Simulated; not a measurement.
# ScSb2P3: what a guessed cell relaxes into, part 2 of 3

Aim: relax a trial structure of ScSb2P3 and see where it ends.

DFT PBE, scalar-relativistic, plane waves, PAW. The steps go on from the part before.

## 4. Another rough relaxation

The end of the coarse run is made exact in the group found at a tolerance of 0.06 Å and reduced to its primitive cell.

Input file input.yaml:

```yaml
crystal:
  lattice:
    - [5.7273710062, 0.0, 0.0]
    - [-2.8636855031, 4.9600487883, 0.0]
    - [0.0, 0.0, 4.6588941156]
  atoms:
    - { symbol: Sc, position: [0.0, 0.0, 0.0] }
    - { symbol: Sb, position: [0.6666666667, 0.3333333333, 0.0] }
    - { symbol: Sb, position: [0.3333333333, 0.6666666667, 0.0] }
    - { symbol: P, position: [0.5, 0.0, 0.5] }
    - { symbol: P, position: [0.5, 0.5, 0.5] }
    - { symbol: P, position: [0.0, 0.5, 0.5] }
basis:
  ecutwfc: 420
kpoints:
  mp_grid: { grid: [6, 6, 4] }
hamiltonian:
  xc: pbe
scf:
  occupations: { method: gaussian, width: 0.1 }
  lower_state_search: "off"
output:
  forces: true
  stress: true
  eigenvalues: true
relax:
  adjacent_minimum: "off"
  f_tol: 0.04
  max_steps: 70
  cell: { stress_tol: 0.4 }
```

The run is started by

```console
dft run input.yaml --threads 1 --pin off --max-ram 2560MiB --backend cpu --events-out ev --progress --plain --runs-dir out
```

Log:

```text
Warning: RAYON_NUM_THREADS=1 ignored (pool sized by the plan → 1); use --threads N
Engine: dft, x86_64-unknown-linux-gnu
Pseudopotentials: kind: paw
Pseudopotential: Sc, paw, valence charge 11, recommended cutoff 420 eV (normal), Sc.paw
Pseudopotential: Sb, paw, valence charge 15, recommended cutoff 420 eV (normal), Sb.paw
Pseudopotential: P, paw, valence charge 5, recommended cutoff 420 eV (normal), P.paw
Functional definition: PBE
  parameter kappa = 0.804
  parameter beta = 0.06672455060314922
  exchange = pbe_x(kappa = kappa, mu = beta*pi^2/3)
  correlation = pbe_c(beta = beta)
Crystal: 6 atoms, lattice volume = 132.350 Å³
Basis set: ecut = 420 eV, 2643 PW (Γ), exchange–correlation on 80×80×64 points (8 copies of the dense FFT grid, shifted against one another)
Bands: 34, of which v1, the nominal top of the filled ones, is band 28 counted from 1 (27 counted from 0)
Symmetry: 24 space group operations
Space group: P6/mmm (ITA 191), of the structure as read, at distance tolerance 5.1e-5 Å
k-points: 21 of 144
Non-local potential: Sc, projectors of the file, l = 0: 3, l = 1: 2, l = 2: 3, l = 3: 1
Non-local potential: Sb, projectors of the file, l = 0: 2, l = 1: 2, l = 2: 2, l = 3: 2
Non-local potential: P, projectors of the file, l = 0: 2, l = 1: 2, l = 2: 2
PAW form: soft (Blöchl's): semilocal exchange-correlation on the pseudo side does not see the compensation charge
PAW one-centre angular grid: Sc, 590 points (default); XC on 64 Gauss nodes
PAW one-centre angular grid: Sb, 590 points (default); XC on 64 Gauss nodes
PAW one-centre angular grid: P, 110 points (default); XC on 64 Gauss nodes
Initial density: superposition of atomic densities (neutral atoms: chi_scale 0, normalization atom), corrected by the library's trained network
Initial wavefunctions: pseudopotential atomic-orbital guess
Functional: x = pbe(κ = 0.804, μ = 0.2195149727645171), c = pbe(β = 0.06672455060314922)
SCF iter   1: F=—  HF=-17369.122116 eV  |F-HF|=—  |Δ(HF+E_count)|=         —  Δρ=3.97e-3  dr2=4.94e-2  ethr=1.77e-3  ⟨swp⟩=7.0  Hψ=3314  notcnv=0
preconditioner: auto → Kerker (q_TF=auto, 2.364 Å⁻¹)  [metal: Δε(μ)=0.002 eV  Ē_g=6.421 eV  σ=0.100 eV  W_gap=0.01  n_scr=26 (ndim 8)  ℏωp=17.1 eV  f_vac=0.000  D(μ)=5.85/eV (n_scr^D=46)]
SCF iter   2: F=—  HF=-17369.118737 eV  |F-HF|=—  |Δ(HF+E_count)|=   3.38e-3  Δρ=2.05e-3  dr2=1.21e-2  ethr=8.83e-5  ⟨swp⟩=1.9  Hψ=974  notcnv=0  defer=4
SCF iter   3: F=—  HF=-17369.118071 eV  |F-HF|=—  |Δ(HF+E_count)|=   6.66e-4  Δρ=2.69e-4  dr2=1.28e-4  ethr=2.16e-5  ⟨swp⟩=1.9  Hψ=784  notcnv=0  defer=6
SCF iter   4: F=—  HF=-17369.118086 eV  |F-HF|=—  |Δ(HF+E_count)|=   1.48e-5  Δρ=5.05e-5  dr2=3.72e-6  ethr=2.28e-7  ⟨swp⟩=2.0  Hψ=1001  notcnv=0  defer=6
SCF iter   5: F=—  HF=-17369.118073 eV  |F-HF|=—  |Δ(HF+E_count)|=   1.27e-5  Δρ=1.50e-5  dr2=5.58e-7  ethr=6.64e-9  ⟨swp⟩=3.0  Hψ=1313  notcnv=0  defer=5
SCF iter   6: F=—  HF=-17369.118073 eV  |F-HF|=—  |Δ(HF+E_count)|=   1.84e-7  Δρ=5.70e-6  dr2=1.28e-7  ethr=1.79e-10  ⟨swp⟩=9.7  Hψ=3076  notcnv=0
SCF iter   7: F=-17369.118073 eV  HF=-17369.118073 eV  |F-HF|=1.02e-8  |Δ(HF+E_count)|=   6.57e-9  Δρ=2.36e-6  dr2=2.29e-8  ethr=1.79e-10  ⟨swp⟩=4.0  Hψ=2259  notcnv=0
SCF 1 converged in 7 iterations: F = -17369.118073 eV  dr2 = 2.29e-8
relax step   1: F+E_penalty+E_count = -17369.11807317 eV  Δ(F+E_penalty+E_count) = +0.000e0 eV  max|allowed force component| = 2.776e-17 eV/Å  Δτ_max = 0.0000 Å  P = -0.892 GPa  Ω = 132.350 Å³  (7 SCF iters, dr2 threshold 1.00e-7 eV, accepted)
Crystal: 6 atoms, lattice volume = 128.878 Å³
Basis set: ecut = 420 eV, 2535 PW (Γ), exchange–correlation on 80×80×64 points (8 copies of the dense FFT grid, shifted against one another)
Initial density: handed on by an earlier stage of this run
Initial wavefunctions: those handed on with the density
iter 1 solved again at ethr=6.39e-4 eV; its pass at ethr=3.10e-3 eV (dr2=3.58e-1 eV) is discarded
SCF iter   1: F=—  HF=-17369.279566 eV  |F-HF|=—  |Δ(HF+E_count)|=         —  Δρ=9.27e-3  dr2=3.55e-1  ethr=6.39e-4  ⟨swp⟩=1.4  Hψ=4182  notcnv=0
preconditioner: auto → Kerker (q_TF=auto, 2.374 Å⁻¹)  [metal: Δε(μ)=0.046 eV  Ē_g=6.516 eV  σ=0.100 eV  W_gap=0.25  n_scr=26 (ndim 8)  ℏωp=17.3 eV  f_vac=0.000  D(μ)=5.93/eV (n_scr^D=46)]
SCF iter   2: F=—  HF=-17369.250164 eV  |F-HF|=—  |Δ(HF+E_count)|=   2.94e-2  Δρ=4.53e-3  dr2=9.57e-2  ethr=6.33e-4  ⟨swp⟩=2.1  Hψ=807  notcnv=0
SCF iter   3: F=—  HF=-17369.238138 eV  |F-HF|=—  |Δ(HF+E_count)|=   1.20e-2  Δρ=6.30e-4  dr2=1.43e-3  ethr=1.71e-4  ⟨swp⟩=1.7  Hψ=740  notcnv=0
SCF iter   4: F=—  HF=-17369.237979 eV  |F-HF|=—  |Δ(HF+E_count)|=   1.59e-4  Δρ=2.58e-4  dr2=2.30e-4  ethr=2.55e-6  ⟨swp⟩=2.0  Hψ=925  notcnv=0
SCF iter   5: F=—  HF=-17369.237967 eV  |F-HF|=—  |Δ(HF+E_count)|=   1.19e-5  Δρ=7.58e-5  dr2=1.93e-5  ethr=4.11e-7  ⟨swp⟩=2.0  Hψ=815  notcnv=0
SCF iter   6: F=—  HF=-17369.237970 eV  |F-HF|=—  |Δ(HF+E_count)|=   2.63e-6  Δρ=2.52e-5  dr2=1.43e-6  ethr=3.45e-8  ⟨swp⟩=2.0  Hψ=1269  notcnv=0
SCF iter   7: F=-17369.237970 eV  HF=-17369.237970 eV  |F-HF|=7.61e-9  |Δ(HF+E_count)|=   6.39e-7  Δρ=6.71e-6  dr2=6.08e-8  ethr=1.07e-9  ⟨swp⟩=8.3  Hψ=3045  notcnv=0
SCF 2 converged in 7 iterations: F = -17369.237970 eV  dr2 = 6.08e-8
relax step   2: F+E_penalty+E_count = -17369.23797030 eV  Δ(F+E_penalty+E_count) = -1.199e-1 eV  max|allowed force component| = 1.850e-16 eV/Å  Δτ_max = 0.0000 Å  P = +0.687 GPa  Ω = 128.878 Å³  energy of the carried Pulay correction = +6.148e-4 eV  (7 SCF iters, dr2 threshold 6.00e-7 eV, accepted)
Crystal: 6 atoms, lattice volume = 130.362 Å³
Basis set: ecut = 420 eV, 2531 PW (Γ), exchange–correlation on 80×80×64 points (8 copies of the dense FFT grid, shifted against one another)
iter 1 solved again at ethr=1.49e-4 eV; its pass at ethr=3.10e-3 eV (dr2=8.35e-2 eV) is discarded
SCF iter   1: F=—  HF=-17369.478316 eV  |F-HF|=—  |Δ(HF+E_count)|=         —  Δρ=4.89e-3  dr2=8.30e-2  ethr=1.49e-4  ⟨swp⟩=1.8  Hψ=4401  notcnv=0
preconditioner: auto → Kerker (q_TF=auto, 2.370 Å⁻¹)  [metal: Δε(μ)=0.005 eV  Ē_g=6.537 eV  σ=0.100 eV  W_gap=0.03  n_scr=26 (ndim 8)  ℏωp=17.2 eV  f_vac=0.002  D(μ)=6.20/eV (n_scr^D=70)]
SCF iter   2: F=—  HF=-17369.468702 eV  |F-HF|=—  |Δ(HF+E_count)|=   9.61e-3  Δρ=2.86e-3  dr2=3.18e-2  ethr=1.48e-4  ⟨swp⟩=1.1  Hψ=717  notcnv=0
SCF iter   3: F=—  HF=-17369.462283 eV  |F-HF|=—  |Δ(HF+E_count)|=   6.42e-3  Δρ=4.77e-4  dr2=1.07e-3  ethr=5.67e-5  ⟨swp⟩=2.0  Hψ=854  notcnv=0
SCF iter   4: F=—  HF=-17369.462102 eV  |F-HF|=—  |Δ(HF+E_count)|=   1.81e-4  Δρ=1.94e-4  dr2=1.45e-4  ethr=1.91e-6  ⟨swp⟩=2.0  Hψ=981  notcnv=0
SCF iter   5: F=—  HF=-17369.462210 eV  |F-HF|=—  |Δ(HF+E_count)|=   1.08e-4  Δρ=6.53e-5  dr2=1.29e-5  ethr=2.59e-7  ⟨swp⟩=2.0  Hψ=918  notcnv=0
SCF iter   6: F=—  HF=-17369.462215 eV  |F-HF|=—  |Δ(HF+E_count)|=   4.84e-6  Δρ=2.26e-5  dr2=1.09e-6  ethr=2.31e-8  ⟨swp⟩=2.0  Hψ=1273  notcnv=0
SCF iter   7: F=-17369.462216 eV  HF=-17369.462216 eV  |F-HF|=2.53e-8  |Δ(HF+E_count)|=   8.60e-7  Δρ=6.21e-6  dr2=5.40e-8  ethr=1.07e-9  ⟨swp⟩=7.3  Hψ=2915  notcnv=0
SCF 3 converged in 7 iterations: F = -17369.462216 eV  dr2 = 5.40e-8
relax step   3: F+E_penalty+E_count = -17369.46221609 eV  Δ(F+E_penalty+E_count) = -2.242e-1 eV  max|allowed force component| = 2.190e-16 eV/Å  Δτ_max = 0.0000 Å  P = -0.287 GPa  Ω = 130.362 Å³  energy of the carried Pulay correction = +2.009e-4 eV  (7 SCF iters, dr2 threshold 6.00e-7 eV, accepted)
[... from here on, the SCF cycles and remarks between the steps are left out ...]
relax step   4: F+E_penalty+E_count = -17369.73723652 eV  Δ(F+E_penalty+E_count) = -2.750e-1 eV  max|allowed force component| = 1.480e-16 eV/Å  Δτ_max = 0.0000 Å  P = -0.025 GPa  Ω = 129.757 Å³  energy of the carried Pulay correction = +2.017e-4 eV  (6 SCF iters, dr2 threshold 6.00e-7 eV, accepted)
relax step   5: F+E_penalty+E_count = -17369.70814379 eV  Δ(F+E_penalty+E_count) = +2.909e-2 eV  max|allowed force component| = 1.480e-16 eV/Å  Δτ_max = 0.0000 Å  P = -1.728 GPa  Ω = 133.743 Å³  energy of the carried Pulay correction = -6.969e-4 eV  (7 SCF iters, dr2 threshold 6.00e-7 eV, rejected (line search))
relax step   6: F+E_penalty+E_count = -17369.68884212 eV  Δ(F+E_penalty+E_count) = +4.839e-2 eV  max|allowed force component| = 4.441e-16 eV/Å  Δτ_max = 0.0000 Å  P = +3.508 GPa  Ω = 124.488 Å³  energy of the carried Pulay correction = +1.235e-3 eV  (9 SCF iters, rejected (line search))
relax step   7: F+E_penalty+E_count = -17369.75591059 eV  Δ(F+E_penalty+E_count) = -1.867e-2 eV  max|allowed force component| = 6.661e-16 eV/Å  Δτ_max = 0.0000 Å  P = -0.066 GPa  Ω = 129.918 Å³  energy of the carried Pulay correction = +1.408e-4 eV  (8 SCF iters, accepted)
relax step   8: F+E_penalty+E_count = -17369.75807502 eV  Δ(F+E_penalty+E_count) = -2.164e-3 eV  max|allowed force component| = 2.220e-16 eV/Å  Δτ_max = 0.0000 Å  P = -0.023 GPa  Ω = 129.913 Å³  energy of the carried Pulay correction = +1.297e-4 eV  (6 SCF iters, dr2 threshold 6.00e-7 eV, accepted)
relax step   9: F+E_penalty+E_count = -17369.76718347 eV  Δ(F+E_penalty+E_count) = -9.108e-3 eV  max|allowed force component| = 2.961e-16 eV/Å  Δτ_max = 0.0000 Å  P = +0.098 GPa  Ω = 129.913 Å³  stress off target by 4.11e-1 GPa  SCF on the basis re-selected at this cell (its energy is not comparable with the rows above)  (6 SCF iters)
relax step  10: F+E_penalty+E_count = -17369.76761717 eV  Δ(F+E_penalty+E_count) = -4.337e-4 eV  max|allowed force component| = 1.480e-16 eV/Å  Δτ_max = 0.0000 Å  P = +0.011 GPa  Ω = 130.131 Å³  energy of the carried Pulay correction = -5.233e-5 eV  (6 SCF iters, dr2 threshold 4.22e-7 eV, accepted)
iter 1 solved again at ethr=2.04e-7 eV; its pass at ethr=3.10e-3 eV (dr2=1.14e-4 eV) is discarded
SCF iter   1: F=—  HF=-17369.767670 eV  |F-HF|=—  |Δ(HF+E_count)|=         —  Δρ=4.62e-6  dr2=9.51e-9  ethr=2.04e-7  ⟨swp⟩=4.1  Hψ=5019  notcnv=0
eigensolver tolerance schedule: the retry pair's looser diagonalisation over-reported the residual by 12029.61 of it (diagonalisation noise at 3.83 of the residual, at the tolerance the schedule requests for it); recorded, not acted on — ethr = c·dr2/N_el stays at c = 1.0e-1
preconditioner: auto → Kerker (q_TF=auto, 2.371 Å⁻¹)  [metal: Δε(μ)=0.024 eV  Ē_g=6.583 eV  σ=0.100 eV  W_gap=0.13  n_scr=28 (ndim 8)  ℏωp=17.2 eV  f_vac=0.004  D(μ)=4.51/eV (n_scr^D=28)]
SCF iter   2: F=—  HF=-17369.767668 eV  |F-HF|=—  |Δ(HF+E_count)|=   2.43e-6  Δρ=2.22e-6  dr2=3.06e-9  ethr=1.70e-11  ⟨swp⟩=3.8  Hψ=1988  notcnv=0
iter 3 did not close the SCF: its close was put off for the readings that it lacked (scf_convergence_deferred on its scf_iter line)
SCF iter   3: F=-17369.767668 eV  HF=-17369.767668 eV  |F-HF|=4.54e-9  |Δ(HF+E_count)|=   1.48e-8  Δρ=1.19e-6  dr2=1.68e-9  ethr=5.46e-12  ⟨swp⟩=1.6  Hψ=756  notcnv=0
iter 4 did not close the SCF: its close was put off for the readings that it lacked (scf_convergence_deferred on its scf_iter line)
SCF iter   4: F=-17369.767668 eV  HF=-17369.767668 eV  |F-HF|=4.84e-10  |Δ(HF+E_count)|=   4.41e-9  Δρ=4.07e-7  dr2=2.37e-10  ethr=2.99e-12  ⟨swp⟩=2.0  Hψ=981  notcnv=0
iter 5 did not close the SCF: its close was put off for the readings that it lacked (scf_convergence_deferred on its scf_iter line)
SCF iter   5: F=-17369.767668 eV  HF=-17369.767668 eV  |F-HF|=1.09e-11  |Δ(HF+E_count)|=  5.42e-10  Δρ=9.08e-8  dr2=2.31e-11  ethr=1.00e-12  ⟨swp⟩=2.0  Hψ=830  notcnv=0
SCF iter   6: F=-17369.767668 eV  HF=-17369.767668 eV  |F-HF|=7.28e-12  |Δ(HF+E_count)|=  3.64e-12  Δρ=2.94e-8  dr2=1.74e-12  ethr=1.00e-12  ⟨swp⟩=3.6  Hψ=2142  notcnv=0
SCF 11 converged in 6 iterations: F = -17369.767668 eV  dr2 = 1.74e-12
relax step  11: F+E_penalty+E_count = -17369.76766786 eV  Δ(F+E_penalty+E_count) = -5.069e-5 eV  max|allowed force component| = 2.220e-16 eV/Å  Δτ_max = 0.0000 Å  P = +0.012 GPa  Ω = 130.131 Å³  stress off target by 4.46e-2 GPa  SCF on the basis re-selected at this cell (its energy is not comparable with the rows above)  (6 SCF iters)
basis re-selected at this cell: Δ(F+E_penalty+E_count) = -5.069e-5 eV, ΔP = +0.000 GPa vs the last step (what re-selecting the basis moved, of the pressure what is left beyond the Pulay correction that the steps carried, after the strain that the cell walked since its last selection, with what the two solves' SCF thresholds leave and, on support functions, any second-order correction that the steps lacked; it is no measure of the basis error at this ecutwfc). This SCF's stress stands 4.46e-2 GPa from its target on what of the cell is left free (relax.cell.stress_tol is 4.00e-1 GPa) and its largest allowed force component is 2.22e-16 eV/Å (relax.f_tol is 4.00e-2 eV/Å): within both
SCF converged after 6 iterations
Free energy (F): -17369.767668 eV
Harris-Foulkes:  -17369.767668 eV  (|F-HF|=7.28e-12)
Internal energy: -17369.745129 eV  (E = F + TS)
E sigma→0 (E₀):  -17369.756399 eV
Entropy (-TS):   -0.022539 eV (-3.756 meV/atom)
Fermi energy:    10.002691 eV
--- Per-component energies (eV) ---
  E_band       = -441.461651
  E_kinetic    = 880.077142
  E_local      = -4638.239621  (includes V_loc(G=0)·N_el)
  E_nonlocal   = 909.612368
  E_hartree    = 2018.376296
  E_xc         = -563.961907
  E_vxc        = -502.046195  (∫ρ·V_xc dr)
  E_paw        = -11814.173024  (= ΣΔE_a)
  E_vpaw       = -1127.617999  (= ΣTr[D̂ρ^β])
  E_aug_tail   = 0.000018  (compensation charges beyond the density's cutoff)
  E_ewald      = -4161.436401
  E_smearing   = -0.022539  (= −TS)
  E_closure    = 0.000000  (closes the sum)
  Σ components = -17369.767668   (vs F -17369.767668, Δ=0.00e0)
--- Forces (eV/Å), atoms counted from 1 ---
  atom   1  Sc    -0.00000000     0.00000000     0.00000000
  atom   2  Sb    -0.00000000    -0.00000000     0.00000000
  atom   3  Sb     0.00000000     0.00000000     0.00000000
  atom   4  P     -0.00000000     0.00000000     0.00000000
  atom   5  P     -0.00000000    -0.00000000     0.00000000
  atom   6  P      0.00000000     0.00000000     0.00000000
  max |Σ_I F_I| component: 1.85e-17 eV/Å
--- Stress (GPa, compression-positive) ---
       -0.004877      -0.000000       0.000000
       -0.000000      -0.004877       0.000000
        0.000000       0.000000       0.044578
  P = ⅓ Tr σ = 0.0116 GPa (0.116 kbar)
--- Band table (eV; the first three rows and the last of 21) ---
  k-point 0: bands = ["-40.2061", "-19.1196", "-19.0667", "-19.0667", "-19.0419", "-19.0365", "-19.0365", "-19.0308", "-19.0279", "-19.0279", "-19.0263", "-19.0263", "-18.6650", "-18.6650", "-3.7436", "0.2068", "1.6051", "1.6051", "1.9023", "3.7150", "5.5415", "6.0598", "6.0598", "6.8326", "6.8326", "9.1640", "9.1640", "9.2872", "10.4379", "10.7216", "10.7216", "10.7672", "10.7672", "12.3520"]
  k-point 1: bands = ["-40.2061", "-19.1192", "-19.0668", "-19.0668", "-19.0416", "-19.0365", "-19.0365", "-19.0311", "-19.0279", "-19.0279", "-19.0263", "-19.0263", "-18.6650", "-18.6650", "-3.4812", "-0.8099", "1.7375", "1.7375", "2.2045", "4.5009", "5.3724", "5.9468", "5.9468", "6.1499", "6.1499", "9.8434", "9.8434", "10.3602", "10.3602", "10.7447", "10.8976", "11.3862", "11.3862", "12.0342"]
  k-point 2: bands = ["-40.2061", "-19.1188", "-19.0669", "-19.0669", "-19.0413", "-19.0365", "-19.0365", "-19.0313", "-19.0279", "-19.0279", "-19.0263", "-19.0263", "-18.6650", "-18.6650", "-3.0338", "-1.7474", "1.8927", "1.8927", "2.9987", "3.2181", "5.3295", "5.3295", "6.2517", "6.2517", "8.0779", "9.0374", "9.4028", "9.4028", "11.2763", "11.2763", "11.5592", "11.5592", "11.8634", "11.9465"]
  k-point 20: bands = ["-40.2061", "-19.1021", "-19.1021", "-19.0922", "-19.0729", "-19.0468", "-19.0468", "-19.0218", "-19.0102", "-19.0052", "-19.0052", "-18.9214", "-18.7084", "-18.7084", "-1.5549", "-1.5549", "-0.1124", "-0.1124", "1.2485", "4.3297", "6.9854", "6.9854", "7.8484", "8.4494", "8.4494", "9.8301", "9.8301", "9.9441", "9.9441", "10.4720", "11.5906", "11.6211", "11.6211", "12.0100"]
--- Relaxed structure (9 steps of the walk, 7 accepted, 2 SCFs on fresh bases) ---
  F+E_penalty+E_count = -17369.76766786 eV   max|allowed force component| = 2.220e-16 eV/Å   (the final SCF, on the basis selected at the relaxed cell)
  cell:  # Å, volume = 130.1314 Å³
    - [5.305881479443815, 1.442983795444071e-33, -2.4530821720084248e-33]
    - [-2.6529407397219074, 4.595028150667704, 4.376896914029975e-34]
    - [-1.9954443467769565e-33, -7.409554375899729e-34, 5.337481650582829]
  atoms:
    - { symbol: Sc, position: [2.55293452573422e-35, -2.588590054378085e-35, -2.6688990377344024e-37] }
    - { symbol: Sb, position: [0.6666666666666667, 0.33333333333333337, -4.505056720249658e-35] }
    - { symbol: Sb, position: [0.33333333333333337, 0.6666666666666669, 4.4516787394949743e-35] }
    - { symbol: P, position: [0.5, 6.471475135945224e-36, 0.5] }
    - { symbol: P, position: [0.5, 0.5, 0.5] }
    - { symbol: P, position: [2.2835368425729125e-34, 0.5, 0.5] }
```

It took 61 s on 1 thread of AMD EPYC 7R43 (Zen 3), shared host; peak memory 0.49 GiB.

The steps of the relaxation:

```csv
step,E - E(step 1) (eV/cell),largest force component (eV/Å),pressure (GPa),volume (Å³)
1,0.0000,0.0000,-0.89,132.35
2,-0.1199,0.0000,0.69,128.88
3,-0.3441,0.0000,-0.29,130.36
4,-0.6192,0.0000,-0.02,129.76
5,-0.5901,0.0000,-1.73,133.74
6,-0.5708,0.0000,3.51,124.49
7,-0.6378,0.0000,-0.07,129.92
8,-0.6400,0.0000,-0.02,129.91
9,-0.6491,0.0000,0.10,129.91
10,-0.6495,0.0000,0.01,130.13
11,-0.6496,0.0000,0.01,130.13
```

Step 1 is the start. Steps 9, 11 each repeat the geometry before them on a plane-wave basis chosen anew, so the energy can jump there without any move. Steps 5, 6 were tried and not accepted.

|  | before | after | change |
| --- | --- | --- | --- |
| a (Å) | 5.727 | 5.306 | -7.4 % |
| b (Å) | 5.727 | 5.306 | -7.4 % |
| c (Å) | 4.659 | 5.337 | +14.6 % |
| volume (Å³/atom) | 22.06 | 21.69 | -1.7 % |
| shortest distance (Å) | 2.857 | 2.653 | -7.1 % |
| space group (0.01 Å) | P6/mmm | P6/mmm | same |

Forces and stress were held to the start's 24 operations: a distortion of lower symmetry was not tested.

## 5. Spin check on a coarse mesh

Input file input.yaml:

```yaml
crystal:
  lattice:
    - [5.3058814794, 0.0, 0.0]
    - [-2.6529407397, 4.5950281507, 0.0]
    - [0.0, 0.0, 5.3374816506]
  atoms:
    - { symbol: Sc, position: [0.0, 0.0, 0.0], spin: 1.0 }
    - { symbol: Sb, position: [0.6666666667, 0.3333333333, 0.0] }
    - { symbol: Sb, position: [0.3333333333, 0.6666666667, 0.0] }
    - { symbol: P, position: [0.5, 0.0, 0.5] }
    - { symbol: P, position: [0.5, 0.5, 0.5] }
    - { symbol: P, position: [0.0, 0.5, 0.5] }
basis:
  ecutwfc: 420
kpoints:
  mp_grid: { grid: [6, 6, 4] }
hamiltonian:
  xc: pbe
scf:
  occupations: { method: gaussian, width: 0.1 }
  lower_state_search: "off"
output:
  forces: true
  stress: true
  eigenvalues: true
  populations: true
magnetization:
  spin_polarized: true
```

The run is started by

```console
dft run input.yaml --threads 1 --pin off --max-ram 2560MiB --backend cpu --events-out ev --progress --plain --runs-dir out
```

Log, cut to the lines that bear on the results:

```text
[...]
SCF converged after 16 iterations
Magnetization: -0.0000 μB (28.0000 up, 28.0000 down)
Absolute magnetization: 0.0000 μB (∫|ρ↑−ρ↓|, with the PAW one-centre terms)
Spin contamination: 0.0000 ħ² per cell (⟨S²⟩ above its minimum at these occupations)
[...]
       -0.000000      -0.004874       0.000000
        0.000000       0.000000       0.044581
  P = ⅓ Tr σ = 0.0116 GPa (0.116 kbar)
--- Band table (eV; the first three rows and the last of 42) ---
[...]
--- Löwdin populations: 6 sites ---
  site symbol       q [e]    m [muB]
     0     Sc     10.3032     0.0000
     1     Sb     14.8757     0.0000
     2     Sb     14.8757     0.0000
     3      P      5.1568    -0.0000
     4      P      5.1568    -0.0000
     5      P      5.1568    -0.0000
  spilling = 0.008484 (of n_electrons = 56.000000)
```

It took 18 s on 1 thread of AMD EPYC 7R43 (Zen 3), shared host; peak memory 0.54 GiB.

By site:

```csv
atom,Löwdin electrons
Sc1,10.30
Sb2,14.88
Sb3,14.88
P4,5.16
P5,5.16
P6,5.16
```

The Löwdin counts miss 0.47 of the 56 electrons, which the atomic orbitals do not span, so they are no charges.

The same cell is solved with trial moments on Sc. The largest site moment that stays is 0.00 μB and the cell's total 0.00 μB. The workflow keeps spin only above 0.25 μB on a site, so the next run goes without spin.

(Continued in part 3 of 3.)
